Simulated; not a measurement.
# SbAs: one candidate of a structure search

The task: take a trial cell of SbAs to zero force and stress.

Program: an electronic-structure code. Level of theory: DFT PBE+D3(BJ), scalar-relativistic, plane waves, PAW. These are calculated values, not measurements.

### 1 The starting structure

The structure is hexagonal, space group P-6m2 (No. 187). Conventional cell: a = 4.207 Å, b = 4.207 Å, c = 21.000 Å, α = 90.00°, β = 90.00°, γ = 120.00°. Around Sb (site symmetry 3m) lie 3 As at 2.80 Å. As (site symmetry 3m) is surrounded by 3 Sb at 2.80 Å.

As a file:

```cif
data_structure
_symmetry_space_group_name_H-M 'P-6m2'
_symmetry_Int_Tables_number 187
_cell_length_a 4.2071
_cell_length_b 4.2071
_cell_length_c 21.0000
_cell_angle_alpha 90.000
_cell_angle_beta 90.000
_cell_angle_gamma 120.000
_cell_volume 321.89
loop_
_atom_site_label
_atom_site_type_symbol
_atom_site_symmetry_multiplicity
_atom_site_Wyckoff_symbol
_atom_site_fract_x
_atom_site_fract_y
_atom_site_fract_z
_atom_site_occupancy
Sb1 Sb 2 g 0.00000 0.00000 0.35688 1
As1 As 2 h 0.33333 0.66667 0.42286 1
```

Recipe of the guess: sheets of the AsP type as a bilayer. Its size is a rough estimate.

Only a and b are periodic; c spans vacuum, so the box's volume, pressure and space group aren't properties of the sheet.

### 2 Probe: one point on a coarse mesh

Input file input.yaml:

```yaml
crystal:
  lattice:
    - [4.20707129, 0.0, 0.0]
    - [-2.10353565, 3.64343148, 0.0]
    - [0.0, 0.0, 21.0]
  atoms:
    - { symbol: Sb, position: [0.0, 0.0, 0.35688224] }
    - { symbol: Sb, position: [0.0, 0.0, 0.64311776] }
    - { symbol: As, position: [0.33333333, 0.66666667, 0.42285714] }
    - { symbol: As, position: [0.33333333, 0.66666667, 0.57714286] }
  periodic: [true, true, false]
basis:
  ecutwfc: 420
kpoints:
  mp_grid: { grid: [6, 6, 1] }
hamiltonian:
  xc: pbe
  dispersion: d3bj
scf:
  occupations: { method: gaussian, width: 0.1 }
  lower_state_search: "off"
output:
  forces: true
  stress: true
  eigenvalues: true
```

On the command line:

```sh
$ dft run input.yaml --threads 1 --pin off --max-ram 2048MiB --backend cpu --events-out ev --progress --plain --runs-dir out
```

The program printed, shortened:

```text
Warning: crystal.periodic: the lattice vector that does not repeat stood 0.000° off the slab's normal, 21.000 Å along it as the deck builds it. The run solves the slab on a vector along the normal, 35.822 Å long, with every atom where it was (on the deck's vector they left 14.99 Å outside [...]
Warning: the atoms were moved onto the symmetric positions of the space group found under crystal.symmetry.tolerance 1.0e-5 (fractional; no operation is sought that the atoms, as they stand in a round, miss by more than twice it, and no atom is moved by as much as it), and the run uses [...]
Warning: RAYON_NUM_THREADS=1 ignored (pool sized by the plan → 1); use --threads N
[...]
Pseudopotentials: kind: paw
Pseudopotential: Sb, paw, valence charge 15, recommended cutoff 420 eV (normal), Sb.paw
Pseudopotential: As, paw, valence charge 15, recommended cutoff 420 eV (normal), As.paw
Functional definition: PBE
[...]
Crystal: 4 atoms, lattice volume = 549.084 Å³
[...]
Space group: P-6m2 (ITA 187), of the structure as read, at distance tolerance 8.2e-5 Å
k-points: 7 of 36 (time reversal used)
[...]
SCF iter   1: F=—  HF=-22681.532703 eV  |F-HF|=—  |Δ(HF+E_count)|=         —  Δρ=1.56e-3  dr2=1.05e-1  ethr=1.77e-3  ⟨swp⟩=11.4  Hψ=1329  notcnv=0
[...]
SCF iter   7: F=-22681.519561 eV  HF=-22681.519561 eV  |F-HF|=3.97e-8  |Δ(HF+E_count)|=   3.09e-7  Δρ=1.40e-6  dr2=3.68e-8  ethr=1.67e-10  ⟨swp⟩=12.9  Hψ=1519  notcnv=0
[...]
SCF converged after 7 iterations
Free energy (F): -22681.519561 eV
[...]
E sigma→0 (E₀):  -22681.516054 eV
Entropy (-TS):   -0.007014 eV (-1.754 meV/atom)
Fermi energy:    -4.170352 eV
[...]
--- Forces (eV/Å), atoms counted from 1 ---
  atom   1  Sb     0.00000000     0.00000000     0.07581693
  atom   2  Sb    -0.00000000    -0.00000000    -0.07581693
  atom   3  As     0.00000000     0.00000000    -0.07986513
  atom   4  As     0.00000000    -0.00000000     0.07986513
[...]
--- 2D stress c σ (N/m, compression-positive) ---
       -5.472775       0.000000       0.000000
        0.000000      -5.472775       0.000000
        0.000000       0.000000       0.000000
  P = ½ c Tr σ = -5.4728 N/m
--- Band table (eV; the first three rows and the last of 7) ---
[...]
```

It took 14 s on 1 thread of Intel Xeon Platinum 8488C (Sapphire Rapids), shared host; peak memory 0.64 GiB.

The probe gives largest force 0.08 eV/Å, gap on this mesh none (metal). A cheap, loose relaxation comes first.

### 3 A loose first relaxation

input.yaml, as its differences from that of step 2:

```diff
@@ -25 +25,6 @@
   eigenvalues: true
+relax:
+  adjacent_minimum: "off"
+  f_tol: 0.04
+  max_steps: 70
+  cell: { stress_2d_tol: 0.16 }
```

On the command line:

```sh
$ dft run input.yaml --threads 1 --pin off --max-ram 2048MiB --backend cpu --events-out ev --progress --plain --runs-dir out
```

The program printed:

```text
Warning: crystal.periodic: the lattice vector that does not repeat stood 0.000° off the slab's normal, 21.000 Å along it as the deck builds it. The run solves the slab on a vector along the normal, 35.822 Å long, with every atom where it was (on the deck's vector they left 14.99 Å outside them, and the widest stretch free of ions among them is 3.24 Å). A fractional position that the run reports is one of the run's cell, which starts as this one, and not of the deck's: it goes into a deck with that cell's vectors. The slab on that cell runs as it stands in a deck that lists each atom with its symbol and moment, types crystal.periodic and leaves out crystal.checkpoint, crystal.saddle_side, crystal.structure_sha256, crystal.space_group, crystal.setting, crystal.reduce_to_primitive, crystal.supercell, crystal.defects and each atom's wyckoff. Where those keys changed the vectors of the plane, lay the indices of each lattice_plane and lattice_line anew on these rows. Along the normal they count this vector already. An outside_sphere can name other atoms there (type this run's as sites). In the order of the run's atom list the slab is: crystal.lattice: [[4.20707129, 0.0, 0.0], [-2.10353565, 3.64343148, 0.0], [0.0, -0.0, 35.82189184]]; position: [0.0, 0.0, 0.2092163940831105]; position: [0.0, 0.0, 0.37701730049107307]; position: [0.33333333000000004, 0.6666666700000001, 0.24789310345927282]; position: [0.33333333000000004, 0.6666666700000001, 0.3383405911149108];
Warning: the atoms were moved onto the symmetric positions of the space group found under crystal.symmetry.tolerance 1.0e-5 (fractional; no operation is sought that the atoms, as they stand in a round, miss by more than twice it, and no atom is moved by as much as it), and the run uses the moved positions. Before a round's move an operation carried an atom to 2.10e-8 Å from where it should land, the largest such distance. Atom 2 (counting from 0) moved farthest, by 2.43e-8 Å; the longest move in fractions of the cell, of whichever atom, is 4.7e-4 of the tolerance, in 1 round. To run the atoms as typed, lower crystal.symmetry.tolerance until the operations that they miss are no longer found, or set crystal.symmetry.detect: false (a key that needs symmetry detection or time reversal refuses this as the deck is read). The cell that the run holds for the slab and the positions used, fractions of it, in the order of the run's atom list, to be typed as slab_cell_height_set says: crystal.lattice: [[4.207071790751987, 2.8867513621035836e-9, 0.0], [-2.103535897875993, 3.6434310448927345, 0.0], [0.0, 0.0, 35.82189184]]; position: [3.70074342231036e-17, -2.0679515313825692e-25, 0.2092163940831105]; position: [3.70074342231036e-17, -2.0679515313825692e-25, 0.37701730049107307]; position: [0.33333333333333337, 0.6666666666666667, 0.24789310345927282]; position: [0.33333333333333337, 0.6666666666666667, 0.3383405911149108]; The lattice was moved too: crystal.lattice misses the space group found at crystal.symmetry.tolerance 1.0e-5 in a digit that the deck types, which is why this is a warning: making the lattice exact moves one of its numbers by a whole unit of that number's last typed decimal, or more. The operation that it misses by the most changes a squared length by the fraction 4.14e-7. The run uses the lattice that is a stretch of the typed one, with no rotation, onto the one that keeps every operation to a double's rounding (on a very oblique basis the stretch itself rounds by more); the deck's lattice vector that moved farthest moved by 5.01e-7 Å. To run the lattice as typed, set crystal.symmetry.tolerance under 2.74e-9, the least fraction by which an operation that the lattice misses changes a squared length (the same key also sets how far an atom may lie from its image, so lowering it can lose operations that the atoms keep only within it), or set crystal.symmetry.detect: false, as for the atoms. crystal.lattice made exact, in Å and degrees: [[4.207071790751987, 2.8867513621035836e-9, 0.0], [-2.103535897875993, 3.6434310448927345, 0.0], [0.0, 0.0, 35.82189184]]. It is of the cell that the run set for the slab: pasted over the deck's crystal.lattice together with the atoms' positions on it (this notice's atoms.positions_frac where the atoms moved, else slab_cell_height_set's deck.positions_frac) it runs the same cell (given as lengths and angles, that cell in the form's own orientation, a rigid turn of the misfit's size from the one run here, for which a checkpoint.post_process_only pass over this run's state can be refused: where this run relaxes nothing, give such a pass this deck's own crystal.lattice, as typed; behind a relaxation, as crystal.lattice, the state's own cell, identity.cell in its checkpoint.json), and a matrix so pasted ends this notice, except on a very skew basis of the lattice, where the rounding of the pasted numbers themselves can read as a misfit: the cell is then moved again, and that move is told again. The lattice as run is in this notice's lattice.as_run_ang field (Run.prep()["deck_notices"] in Python, the deck_notice line of an events file, deck_notices of dft run --dry-run=json, or deck_notices in record.json in the deck's checkpoint.write directory).
Warning: RAYON_NUM_THREADS=1 ignored (pool sized by the plan → 1); use --threads N
crystal.periodic: the lattice vector that does not repeat stood 0.000° off the slab's normal, 21.000 Å along it as the deck builds it. The run solves the slab on a vector along the normal, 35.822 Å long, with every atom where it was (on the deck's vector they left 14.99 Å outside them, and the widest stretch free of ions among them is 3.24 Å). A fractional position that the run reports is one of the run's cell, which starts as this one, and not of the deck's: it goes into a deck with that cell's vectors. The slab on that cell runs as it stands in a deck that lists each atom with its symbol and moment, types crystal.periodic and leaves out crystal.checkpoint, crystal.saddle_side, crystal.structure_sha256, crystal.space_group, crystal.setting, crystal.reduce_to_primitive, crystal.supercell, crystal.defects and each atom's wyckoff. Where those keys changed the vectors of the plane, lay the indices of each lattice_plane and lattice_line anew on these rows. Along the normal they count this vector already. An outside_sphere can name other atoms there (type this run's as sites). In the order of the run's atom list the slab is: crystal.lattice: [[4.20707129, 0.0, 0.0], [-2.10353565, 3.64343148, 0.0], [0.0, -0.0, 35.82189184]]; position: [0.0, 0.0, 0.2092163940831105]; position: [0.0, 0.0, 0.37701730049107307]; position: [0.33333333000000004, 0.6666666700000001, 0.24789310345927282]; position: [0.33333333000000004, 0.6666666700000001, 0.3383405911149108];
Engine: dft, x86_64-unknown-linux-gnu
Pseudopotentials: kind: paw
Pseudopotential: Sb, paw, valence charge 15, recommended cutoff 420 eV (normal), Sb.paw
Pseudopotential: As, paw, valence charge 15, recommended cutoff 420 eV (normal), As.paw
Functional definition: PBE
  parameter kappa = 0.804
  parameter beta = 0.06672455060314922
  exchange = pbe_x(kappa = kappa, mu = beta*pi^2/3)
  correlation = pbe_c(beta = beta)
Crystal: 4 atoms, lattice volume = 549.084 Å³
Basis set: ecut = 420 eV, 10637 PW (Γ), exchange–correlation on 60×60×480 points (8 copies of the dense FFT grid, shifted against one another)
Bands: 36, of which v1, the nominal top of the filled ones, is band 30 counted from 1 (29 counted from 0)
Symmetry: 12 space group operations
Space group: P-6m2 (ITA 187), of the structure as read, at distance tolerance 8.2e-5 Å
k-points: 7 of 36 (time reversal used)
Non-local potential: Sb, projectors of the file, l = 0: 2, l = 1: 2, l = 2: 2, l = 3: 2
Non-local potential: As, projectors of the file, l = 0: 2, l = 1: 2, l = 2: 3, l = 3: 1
PAW form: soft (Blöchl's): semilocal exchange-correlation on the pseudo side does not see the compensation charge
PAW one-centre angular grid: Sb, 590 points (default); XC on 64 Gauss nodes
PAW one-centre angular grid: As, 590 points (default); XC on 64 Gauss nodes
Initial density: superposition of atomic densities (neutral atoms: chi_scale 0, normalization atom), corrected by the library's trained network
Initial wavefunctions: pseudopotential atomic-orbital guess
Functional: x = pbe(κ = 0.804, μ = 0.2195149727645171), c = pbe(β = 0.06672455060314922)
SCF iter   1: F=—  HF=-22681.532703 eV  |F-HF|=—  |Δ(HF+E_count)|=         —  Δρ=1.56e-3  dr2=1.05e-1  ethr=1.77e-3  ⟨swp⟩=11.4  Hψ=1329  notcnv=0
preconditioner: auto → LDOS  [insulator: Δε(μ)=0.248 eV  Ē_g=7.444 eV  σ=0.100 eV  W_gap=0.82  n_scr=74 (ndim 8)  ℏωp=7.1 eV  f_vac=0.721  D(μ)=1.28/eV (n_scr^D=6)  ε∞_Penn≈1.9  β→1.0]
SCF iter   2: F=—  HF=-22681.536621 eV  |F-HF|=—  |Δ(HF+E_count)|=   3.92e-3  Δρ=2.03e-3  dr2=1.25e-1  ethr=1.75e-4  ⟨swp⟩=3.7  Hψ=547  notcnv=0  defer=8
SCF iter   3: F=—  HF=-22681.519330 eV  |F-HF|=—  |Δ(HF+E_count)|=   1.73e-2  Δρ=1.86e-4  dr2=7.50e-4  ethr=1.75e-4  ⟨swp⟩=2.0  Hψ=309  notcnv=0  defer=8
SCF iter   4: F=—  HF=-22681.519689 eV  |F-HF|=—  |Δ(HF+E_count)|=   3.59e-4  Δρ=1.23e-4  dr2=7.78e-5  ethr=1.25e-6  ⟨swp⟩=3.1  Hψ=462  notcnv=0  defer=8
SCF iter   5: F=—  HF=-22681.519558 eV  |F-HF|=—  |Δ(HF+E_count)|=   1.30e-4  Δρ=2.62e-5  dr2=2.97e-6  ethr=1.30e-7  ⟨swp⟩=3.0  Hψ=451  notcnv=0  defer=3
SCF iter   6: F=—  HF=-22681.519561 eV  |F-HF|=—  |Δ(HF+E_count)|=   2.75e-6  Δρ=1.17e-5  dr2=1.14e-6  ethr=4.95e-9  ⟨swp⟩=3.7  Hψ=489  notcnv=0  defer=3
SCF iter   7: F=-22681.519561 eV  HF=-22681.519561 eV  |F-HF|=4.08e-8  |Δ(HF+E_count)|=   3.10e-7  Δρ=1.41e-6  dr2=3.72e-8  ethr=1.67e-10  ⟨swp⟩=13.0  Hψ=1527  notcnv=0
SCF 1 converged in 7 iterations: F = -22681.519561 eV  dr2 = 3.72e-8
relax step   1: F+E_penalty+E_count = -22681.51956057 eV  Δ(F+E_penalty+E_count) = +0.000e0 eV  max|allowed force component| = 7.987e-2 eV/Å  Δτ_max = 0.0000 Å  P = -5.473 N/m  Ω = 549.084 Å³  fix = [c, alpha, beta]  reactions: c -0.000 N/m  (7 SCF iters, dr2 threshold 1.00e-7 eV, accepted)
[... from here on, the SCF cycles and remarks between the steps are left out ...]
relax step   2: F+E_penalty+E_count = -22681.90119622 eV  Δ(F+E_penalty+E_count) = -3.816e-1 eV  max|allowed force component| = 3.688e-1 eV/Å  Δτ_max = 0.0782 Å  P = -3.449 N/m  Ω = 496.938 Å³  energy of the carried Pulay correction = +1.832e-3 eV  fix = [c, alpha, beta]  reactions: c -0.000 N/m  (7 SCF iters, dr2 threshold 4.00e-7 eV, accepted)
relax step   3: F+E_penalty+E_count = -22681.58462003 eV  Δ(F+E_penalty+E_count) = +3.166e-1 eV  max|allowed force component| = 2.425e0 eV/Å  Δτ_max = 0.1947 Å  P = +5.396 N/m  Ω = 451.071 Å³  energy of the carried Pulay correction = +3.601e-3 eV  fix = [c, alpha, beta]  (7 SCF iters, dr2 threshold 4.00e-7 eV, rejected (line search))
relax step   4: F+E_penalty+E_count = -22682.02762303 eV  Δ(F+E_penalty+E_count) = -1.264e-1 eV  max|allowed force component| = 2.558e-1 eV/Å  Δτ_max = 0.0957 Å  P = -1.931 N/m  Ω = 475.004 Å³  energy of the carried Pulay correction = +2.658e-3 eV  fix = [c, alpha, beta]  reactions: c -0.000 N/m  (10 SCF iters, accepted)
relax step   5: F+E_penalty+E_count = -22682.07800160 eV  Δ(F+E_penalty+E_count) = -5.038e-2 eV  max|allowed force component| = 6.613e-2 eV/Å  Δτ_max = 0.0984 Å  P = +0.233 N/m  Ω = 454.734 Å³  energy of the carried Pulay correction = +3.454e-3 eV  fix = [c, alpha, beta]  reactions: c +0.000 N/m  (7 SCF iters, dr2 threshold 4.00e-7 eV, accepted)
relax step   6: F+E_penalty+E_count = -22682.08182197 eV  Δ(F+E_penalty+E_count) = -3.820e-3 eV  max|allowed force component| = 1.298e-2 eV/Å  Δτ_max = 0.0482 Å  P = -0.027 N/m  Ω = 455.969 Å³  energy of the carried Pulay correction = +3.405e-3 eV  fix = [c, alpha, beta]  reactions: c -0.000 N/m  (6 SCF iters, dr2 threshold 2.73e-7 eV, accepted)
relax step   7: F+E_penalty+E_count = -22682.07883122 eV  Δ(F+E_penalty+E_count) = +2.991e-3 eV  max|allowed force component| = 1.264e-2 eV/Å  Δτ_max = 0.0000 Å  P = -0.037 N/m  Ω = 455.969 Å³  fix = [c, alpha, beta]  reactions: c -0.000 N/m  stress off target by 3.65e-2 N/m on what of the cell is left free  SCF on the basis re-selected at this cell (its energy is not comparable with the rows above)  (7 SCF iters)
basis re-selected at this cell: Δ(F+E_penalty+E_count) = +2.991e-3 eV, ΔP = -0.010 N/m vs the last step (what re-selecting the basis moved, of the pressure what is left beyond the Pulay correction that the steps carried, after the strain that the cell walked since its last selection, with what the two solves' SCF thresholds leave and, on support functions, any second-order correction that the steps lacked; it is no measure of the basis error at this ecutwfc). The dense FFT grid was sized anew with the basis: this SCF ran on 27×27×240 points, the steps before it on 30×30×240, so part of this shift can come from that change (see relax.cell in the input reference). This SCF's stress stands 3.65e-2 N/m from its target on what of the cell is left free (relax.cell.stress_2d_tol is 1.60e-1 N/m) and its largest allowed force component is 1.26e-2 eV/Å (relax.f_tol is 4.00e-2 eV/Å): within both
SCF converged after 7 iterations
Free energy (F): -22682.078831 eV
Harris-Foulkes:  -22682.078831 eV  (|F-HF|=8.73e-11)
Internal energy: -22682.078831 eV  (E = F + TS)
E sigma→0 (E₀):  -22682.078831 eV
Fermi energy:    -4.310174 eV
--- Per-component energies (eV) ---
  E_band       = -1661.455274
  E_kinetic    = 617.924192
  E_local      = -157061.379162  (includes V_loc(G=0)·N_el)
  E_nonlocal   = -617.126304
  E_hartree    = 78135.339881
  E_xc         = -434.071302
  E_vxc        = -348.938574  (∫ρ·V_xc dr)
  E_paw        = -12819.704652  (= ΣΔE_a)
  E_vpaw       = -522.614921  (= ΣTr[D̂ρ^β])
  E_aug_tail   = 0.000013  (compensation charges beyond the density's cutoff)
  E_ewald      = 69498.023494
  E_disp       = -1.084992  (pairwise vdW)
  E_smearing   = -0.000000  (= −TS)
  E_closure    = -0.000000  (closes the sum)
  Σ components = -22682.078831   (vs F -22682.078831, Δ=0.00e0)
--- Forces (eV/Å), atoms counted from 1 ---
  atom   1  Sb    -0.00000000    -0.00000000    -0.00631167
  atom   2  Sb    -0.00000000    -0.00000000     0.00631167
  atom   3  As     0.00000000     0.00000000    -0.01264423
  atom   4  As     0.00000000     0.00000000     0.01264423
  max |Σ_I F_I| component: 4.86e-17 eV/Å
--- 2D stress c σ (N/m, compression-positive) ---
       -0.036512       0.000000      -0.000000
        0.000000      -0.036512      -0.000000
       -0.000000      -0.000000      -0.000000
  P = ½ c Tr σ = -0.0365 N/m
--- Band table (eV; the first three rows and the last of 7) ---
  k-point 0: bands = ["-39.9260", "-39.9260", "-39.9259", "-39.9259", "-39.9113", "-39.9113", "-39.9109", "-39.9109", "-39.9045", "-39.9028", "-33.4181", "-33.4181", "-33.4181", "-33.4181", "-33.3478", "-33.3478", "-33.3478", "-33.3478", "-33.3309", "-33.3309", "-17.4228", "-17.3423", "-11.9233", "-11.5360", "-6.1702", "-4.9712", "-4.9712", "-4.9420", "-4.8875", "-4.8875", "-3.2576", "-2.7756", "-1.6454", "-1.6454", "-1.5484", "-1.5484"]
[... 3 lines left out ...]
  ° read free of the cell's end (the report's vacuum.weakly_bound_levels)
--- Relaxed structure (6 steps of the walk, 5 accepted, 1 SCFs on fresh bases) ---
  F+E_penalty+E_count = -22682.07883122 eV   max|allowed force component| = 1.264e-2 eV/Å   (the final SCF, on the basis selected at the relaxed cell)
  cell:  # Å, volume = 455.9689 Å³
    - [3.833787333124722, 2.630616103883193e-9, -5.170124800211917e-131]
    - [-1.9168936688405411, 3.3201572218776954, -1.0642766573509772e-130]
    - [-4.402198494073071e-130, -1.3005484469301058e-129, 35.82189184]
  atoms:
    - { symbol: Sb, position: [3.70074342231036e-17, -2.067951528943159e-25, 0.20026961616757286] }
    - { symbol: Sb, position: [3.70074342231036e-17, -2.067951527863927e-25, 0.3859640784066107] }
    - { symbol: As, position: [0.3333333333333333, 0.6666666666666667, 0.24256068018658805] }
    - { symbol: As, position: [0.3333333333333333, 0.6666666666666667, 0.3436730143875956] }
```

Wall time 1.8 min (1 thread of Intel Xeon Platinum 8488C (Sapphire Rapids), shared host); peak memory 0.69 GiB.

The steps of the relaxation:

```tsv
step	energy from step 1 (eV/cell)	largest force component (eV/Å)	area (Å²)
1	0.0000	0.0799	15.328
2	-0.3816	0.3688	13.872
3	-0.0651	2.4246	12.592
4	-0.5081	0.2558	13.260
5	-0.5584	0.0661	12.694
6	-0.5623	0.0130	12.729
7	-0.5593	0.0126	12.729
```

Step 1 is the start. The plane-wave basis is chosen anew at step 7, where the geometry repeats and the energy can jump. Not accepted: step 3. The program itself set the box along c to 35.8 Å, to cut off the images.

```tsv
	before	after
a (Å)	4.207	3.834
b (Å)	4.207	3.834
γ (°)	120.0	120.0
area (Å²/atom)	3.83	3.18
thickness between outermost nuclei (Å)	6.01	6.65
shortest distance (Å)	2.796	2.682
layer group	p-6m2 (No. 78)	p-6m2 (No. 78)
```

(Continued in part 2 of 3.)
